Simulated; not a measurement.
# MgB2 (P6/mmm): band structure in Python

Does MgB2 (P6/mmm) have a gap, and where are its band edges? Aim: a band structure, for MgB2 (P6/mmm), run from a script.

Program: an electronic-structure code, driven from Python. Level of theory: DFT PBE, plane waves, PAW. These are calculated values, not measurements.

## 1. The system

Symmetry: P6/mmm, No. 191, hexagonal system. Conventional cell: a = 3.085 Å, b = 3.085 Å, c = 3.523 Å, α = 90.00°, β = 90.00°, γ = 120.00°. Mg (site symmetry 6/mmm) is surrounded by 12 B at 2.51 Å. B (site symmetry -6m2) has 3 B at 1.78 Å and 6 Mg at 2.51 Å in its first shell of neighbours.

The script holds or builds the structure itself.

## 2. The code

mgb2_bands.py

```python
"""Band structure of MgB2."""

from dataclasses import dataclass

import dft as az
import numpy as np


@dataclass(frozen=True)
class Settings:
    xc: str = "pbe"
    mesh: tuple[int, ...] = (13, 13, 10)
    filling: str = "Fermi-Dirac"
    sigma: float = 0.15
    extra_bands: int = 10


settings = Settings()


def main() -> None:
    vectors = np.array([
        [3.085, 0.0, 0.0],
        [-1.5425, 2.671688, 0.0],
        [0.0, 0.0, 3.523],
    ])
    xtal = (
        az.Lattice.of(vectors)
        .atom("Mg", [0.0, 0.0, 0.0])
        .atom("B", [1 / 3, 2 / 3, 0.5])
        .atom("B", [2 / 3, 1 / 3, 0.5])
    )

    # high-symmetry points in fractions of the reciprocal vectors
    path = [
        ("G", (0.0, 0.0, 0.0)),
        ("M", (0.5, 0.0, 0.0)),
        ("K", (0.33333, 0.33333, 0.0)),
        ("G", (0.0, 0.0, 0.0)),
        ("A", (0.0, 0.0, 0.5)),
        ("L", (0.5, 0.0, 0.5)),
        ("H", (0.33333, 0.33333, 0.5)),
    ]
    calculation = (
        xtal.calculation()
        .functional(settings.xc)
        .pseudopotentials("paw")
        .kpoints(*settings.mesh, center="gamma")
        .occupations(settings.filling, width=settings.sigma)
        .band_structure([point for _, point in path], intervals=4)
        .scf(extra_bands=settings.extra_bands)
        .xc_energy_on_converged_density(["pbesol", "revpbe", "lda"])
    )
    outcome = calculation.run()
    data = outcome.report

    energy = data["free_energy_ev"]
    print("F of the MgB2 cell: {:.6f} eV = {:.6f} Ry = {:.6f} Ha".format(energy, energy / 13.605693, energy / 27.211386))
    print("Fermi level {:.4f} eV, {} k-points, {} symmetry operations".format(data["fermi_energy_ev"], data["n_kpoints"], data["n_symmetry_ops"]))

    # accept the result only where the loop met its thresholds and nothing is doubted
    problems = list(data["published_state_doubts"])
    if not data["converged"] or data.get("closed_by") != "deck_thresholds":
        problems.append("loop closed by " + str(data.get("closed_by")))
    print("accepted" if not problems else f"check before use: {problems}")

    print("other functionals on this density (not self-consistent, eV)")
    for entry in data.get("xc_energy_on_converged_density", []):
        print(entry["functional"], {k: round(v, 3) for k, v in entry.items() if isinstance(v, float)})

    bands = outcome.band_structure()
    fermi = bands.fermi_energy_ev
    print(f"zero of the bands: {fermi:.3f} eV, the Fermi level found on the SCF mesh")
    for spin, channel in enumerate(bands.channels):
        print("channel", spin, "- computed levels within 4 eV of the Fermi level")
        for i, (label, _) in enumerate(path):
            levels = channel.eigenvalues_ev[i * 4] - fermi
            print(f"  {label:3s}", " ".join(f"{e:7.3f}" for e in levels if abs(e) < 4))


if __name__ == "__main__":
    main()
```

## 3. The run

Command:

```console
python mgb2_bands.py
```

Output:

```text
DeckWarning: basis.ecutwfc = 420 eV, auto-derived from the records' recommended cutoffs: set by Mg (normal level)
F of the MgB2 cell: -2236.047334 eV = -164.346449 Ry = -82.173225 Ha
Fermi level 9.2067 eV, 126 k-points, 24 symmetry operations
accepted
other functionals on this density (not self-consistent, eV)
pbesol {'e_xc_with_core_ev': -652.51}
revpbe {'e_xc_with_core_ev': -674.36}
lda {'e_xc_with_core_ev': -636.264}
zero of the bands: 9.207 eV, the Fermi level found on the SCF mesh
channel 0 - computed levels within 4 eV of the Fermi level
  G    -2.907   0.372   0.372   1.682
  M    -2.157   0.234   3.094   3.891
  K     1.815   1.815
  G    -2.907   0.372   0.372   1.682
  A     0.745   0.745
  L    -3.520  -1.867  -1.264
  H    -1.972  -1.972   3.588
```

(Warnings from the package without file and line.)

Wall time 4.8 s (1 thread of Arm Neoverse V1, shared host); peak memory 0.38 GiB.

## 4. The run's own record

The report of the run holds:

| item | value |
| --- | --- |
| SCF cycles in all | 6 |
| k-points solved | 126 |
| plane waves | 563 |
| bands | 18 |
| valence electrons | 16 |
| free energy (eV) | -2236.04733 |
| Fermi level (eV) | 9.207 |
| lowest empty less highest filled level on the mesh, by band count (eV) | -2.764 |

## 5. The bands that the run computed

The run's results hold a band table, bands.tsv.

From bands.tsv, the levels nearest the Fermi level at the path's corners, in eV from the Fermi level:

```tsv
point	band 4	band 5	band 6	band 7	band 8	band 9	band 10	band 11
Γ	-41.89	-12.39	-2.91	0.37	0.37	1.68	6.31	6.31
M	-41.88	-8.51	-7.81	-2.16	0.23	3.09	3.89	5.35
K	-41.88	-7.24	-7.24	-5.83	1.81	1.81	6.20	6.20
Γ	-41.89	-12.39	-2.91	0.37	0.37	1.68	6.31	6.31
A	-41.89	-11.11	-7.39	0.74	0.74	6.65	6.65	7.95
L	-41.89	-7.55	-6.89	-3.52	-1.87	-1.26	5.71	8.77
H	-41.89	-6.35	-6.35	-5.15	-1.97	-1.97	3.59	11.64
```

## 6. The command-line twin

The engine's input of that run, saved to a file, gives the whole log.

input.yaml

```yaml
crystal:
  lattice:
    - [3.085, 0.0, 0.0]
    - [-1.5425, 2.671688, 0.0]
    - [0.0, 0.0, 3.523]
  atoms:
    - { symbol: Mg, position: [0.0, 0.0, 0.0] }
    - { symbol: B, position: [0.3333333333333, 0.6666666666667, 0.5] }
    - { symbol: B, position: [0.6666666666667, 0.3333333333333, 0.5] }
kpoints:
  mp_grid: { grid: [13, 13, 10], shift: [0.0, 0.0, 0.0] }
  band_path:
    path:
      - [0.0, 0.0, 0.0]
      - [0.5, 0.0, 0.0]
      - [0.33333, 0.33333, 0.0]
      - [0.0, 0.0, 0.0]
      - [0.0, 0.0, 0.5]
      - [0.5, 0.0, 0.5]
      - [0.33333, 0.33333, 0.5]
    npoints: 4
hamiltonian:
  xc: pbe
  pseudopotentials: { kind: paw }
scf:
  n_extra_bands: 10
  occupations: { method: fermi_dirac, width: 0.15 }
output:
  xc_energy_on_converged_density: [pbesol, revpbe, lda]
```

Command:

```console
dft run input.yaml --threads 1 --pin off --max-ram 3072MiB --backend cpu --events-out ev --progress --plain --runs-dir out
```

Output:

```text
Warning: RAYON_NUM_THREADS=1 ignored (pool sized by the plan → 1); use --threads N
scf.n_extra_bands = 10 over 8 filled bands (N_el = 16.0): the run solves 18 bands
Engine: dft, aarch64-unknown-linux-gnu
Pseudopotentials: kind: paw
Pseudopotential: Mg, paw, valence charge 10, recommended cutoff 420 eV (normal), Mg.paw
Pseudopotential: B, paw, valence charge 3, recommended cutoff 420 eV (normal), B.paw
Functional definition: PBE
  parameter kappa = 0.804
  parameter beta = 0.06672455060314922
  exchange = pbe_x(kappa = kappa, mu = beta*pi^2/3)
  correlation = pbe_c(beta = beta)
Crystal: 3 atoms, lattice volume = 29.037 Å³
Basis set: ecut = 420 eV, 563 PW (Γ)
Bands: 18, of which v1, the nominal top of the filled ones, is band 8 counted from 1 (7 counted from 0)
Symmetry: 24 space group operations
Space group: P6/mmm (ITA 191), of the structure as read, at distance tolerance 3.1e-5 Å
k-points: 126 of 1690
Non-local potential: Mg, projectors of the file, l = 0: 3, l = 1: 2, l = 2: 1
Non-local potential: B, projectors of the file, l = 0: 2, l = 1: 2, l = 2: 1
PAW form: soft (Blöchl's): semilocal exchange-correlation on the pseudo side does not see the compensation charge
PAW one-centre angular grid: Mg, 110 points (default); XC on 64 Gauss nodes
PAW one-centre angular grid: B, 110 points (default); XC on 64 Gauss nodes
Initial density: superposition of atomic densities (neutral atoms: chi_scale 0, normalization atom), corrected by the library's trained network
Initial wavefunctions: pseudopotential atomic-orbital guess
Functional: x = pbe(κ = 0.804, μ = 0.2195149727645171), c = pbe(β = 0.06672455060314922)
Listed functional: x = pbesol(κ = 0.804, μ = 0.12345679012345678), c = pbesol(β = 0.046)
Listed functional: x = revpbe(κ = 1.245, μ = 0.2195149727645171), c = pbe(β = 0.06672455060314922)
Listed functional: x = slater, c = lda
SCF iter   1: F=—  HF=-2236.047032 eV  |F-HF|=—  |Δ(HF+E_count)|=         —  Δρ=1.03e-3  dr2=2.02e-4  ethr=1.77e-3  ⟨swp⟩=5.0  Hψ=11017  notcnv=0  defer=204
preconditioner: auto → none  [metal: Δε(μ)=0.052 eV  Ē_g=16.268 eV  σ=0.150 eV  W_gap=0.09  n_scr=8 (ndim 8)  ℏωp=19.5 eV  f_vac=0.000  D(μ)=0.69/eV (n_scr^D=2)  sad-step TF]
SCF iter   2: F=—  HF=-2236.047299 eV  |F-HF|=—  |Δ(HF+E_count)|=   2.67e-4  Δρ=6.26e-4  dr2=8.50e-5  ethr=1.26e-6  ⟨swp⟩=2.3  Hψ=4011  notcnv=0  defer=206
SCF iter   3: F=—  HF=-2236.047337 eV  |F-HF|=—  |Δ(HF+E_count)|=   3.79e-5  Δρ=2.26e-4  dr2=6.42e-6  ethr=5.31e-7  ⟨swp⟩=2.0  Hψ=2724  notcnv=0  defer=206
SCF iter   4: F=—  HF=-2236.047334 eV  |F-HF|=—  |Δ(HF+E_count)|=   3.30e-6  Δρ=7.75e-5  dr2=8.21e-7  ethr=4.01e-8  ⟨swp⟩=2.3  Hψ=2677  notcnv=0  defer=206
iter 5 did not close the SCF: its close was put off for the readings that it lacked (scf_convergence_deferred on its scf_iter line)
SCF iter   5: F=-2236.047333 eV  HF=-2236.047334 eV  |F-HF|=6.83e-8  |Δ(HF+E_count)|=   3.04e-7  Δρ=2.35e-5  dr2=6.00e-8  ethr=5.13e-9  ⟨swp⟩=2.2  Hψ=2704  notcnv=0  defer=206
SCF iter   6: F=-2236.047334 eV  HF=-2236.047334 eV  |F-HF|=8.17e-9  |Δ(HF+E_count)|=   3.53e-8  Δρ=6.40e-6  dr2=4.29e-9  ethr=3.75e-10  ⟨swp⟩=4.9  Hψ=8621  notcnv=0
SCF 1 converged in 6 iterations: F = -2236.047334 eV  dr2 = 4.29e-9
NSCF: frozen V_eff on 25 k-points
SCF converged after 6 iterations
Free energy (F): -2236.047334 eV
Harris-Foulkes:  -2236.047334 eV  (|F-HF|=8.17e-9)
Internal energy: -2235.996427 eV  (E = F + TS)
E sigma→0 (E₀):  -2236.021880 eV
Entropy (-TS):   -0.050906 eV (-16.969 meV/atom)
Fermi energy:    9.206684 eV
--- Per-component energies (eV) ---
  E_band       = -293.568679
  E_kinetic    = 173.641203
  E_local      = -1521.224599  (includes V_loc(G=0)·N_el)
  E_nonlocal   = 118.057310
  E_hartree    = 541.463164
  E_xc         = -94.088925
  E_vxc        = -114.835694  (∫ρ·V_xc dr)
  E_paw        = -448.983483  (= ΣΔE_a)
  E_vpaw       = -32.135293  (= ΣTr[D̂ρ^β])
  E_aug_tail   = -0.000013  (compensation charges beyond the density's cutoff)
  E_ewald      = -1004.861084
  E_smearing   = -0.050906  (= −TS)
  E_closure    = 0.000000  (closes the sum)
  Σ components = -2236.047334   (vs F -2236.047334, Δ=0.00e0)
--- E_xc of listed functionals on the converged density (eV per cell; not total energies) ---
  on the closing iteration's output density plus the core of the run's pseudopotentials (for a meta-GGA, its output tau too, plus the cores' where a run under it adds that), as the run's own E_xc is; on PAW an entry holds the one-centre parts besides; self-consistent for pbe alone
  E_xc = -652.509879  pbesol
  E_xc = -674.359823  revpbe
  E_xc = -636.264368  lda
--- Band table (eV; the first three rows and the last of 126) ---
  k-point 0: bands = ["-65.9454", "-32.6933", "-32.6933", "-32.6795", "-3.1876", "6.3000", "9.5787", "9.5787", "10.8887", "15.5212", "15.5212", "17.2879", "19.1481", "21.8654", "25.3631", "25.3631", "28.0080", "28.0080"]
  k-point 1: bands = ["-65.9454", "-32.6932", "-32.6932", "-32.6802", "-3.1011", "5.6330", "9.6117", "9.6117", "11.7578", "15.5500", "15.5500", "17.2759", "19.1374", "21.9486", "24.5735", "24.5735", "26.9251", "26.9251"]
  k-point 2: bands = ["-65.9453", "-32.6931", "-32.6931", "-32.6821", "-2.8521", "4.3632", "9.7006", "9.7006", "13.6303", "15.6282", "15.6282", "17.2446", "19.1107", "22.1854", "23.2836", "23.2836", "25.6813", "25.6813"]
  k-point 125: bands = ["-65.9415", "-32.7225", "-32.7167", "-32.6797", "2.3417", "3.2441", "4.2507", "6.6993", "7.7467", "12.9257", "20.1786", "20.6030", "22.2519", "22.8641", "23.3019", "28.2074", "28.3254", "28.4962"]
```

It took 4.2 s on 1 thread of Arm Neoverse V1, shared host; peak memory 0.3 GiB.

Script and command line differ by 0.000 meV in the energy.

## 7. Summary of results

| quantity | value |
| --- | --- |
| free energy | -2236.0473 eV (-745.3491 eV/atom) |
| bands on the path | cross the Fermi level |

The path shows bands through the Fermi level: a metal at this level of theory. Only differences from the Fermi energy are physical; the zero of the scale is a convention. A Fermi-Dirac width this large means warm electrons, whose thermal share enters the free energy. Gaps and levels are Kohn-Sham values on a finite set of k-points.
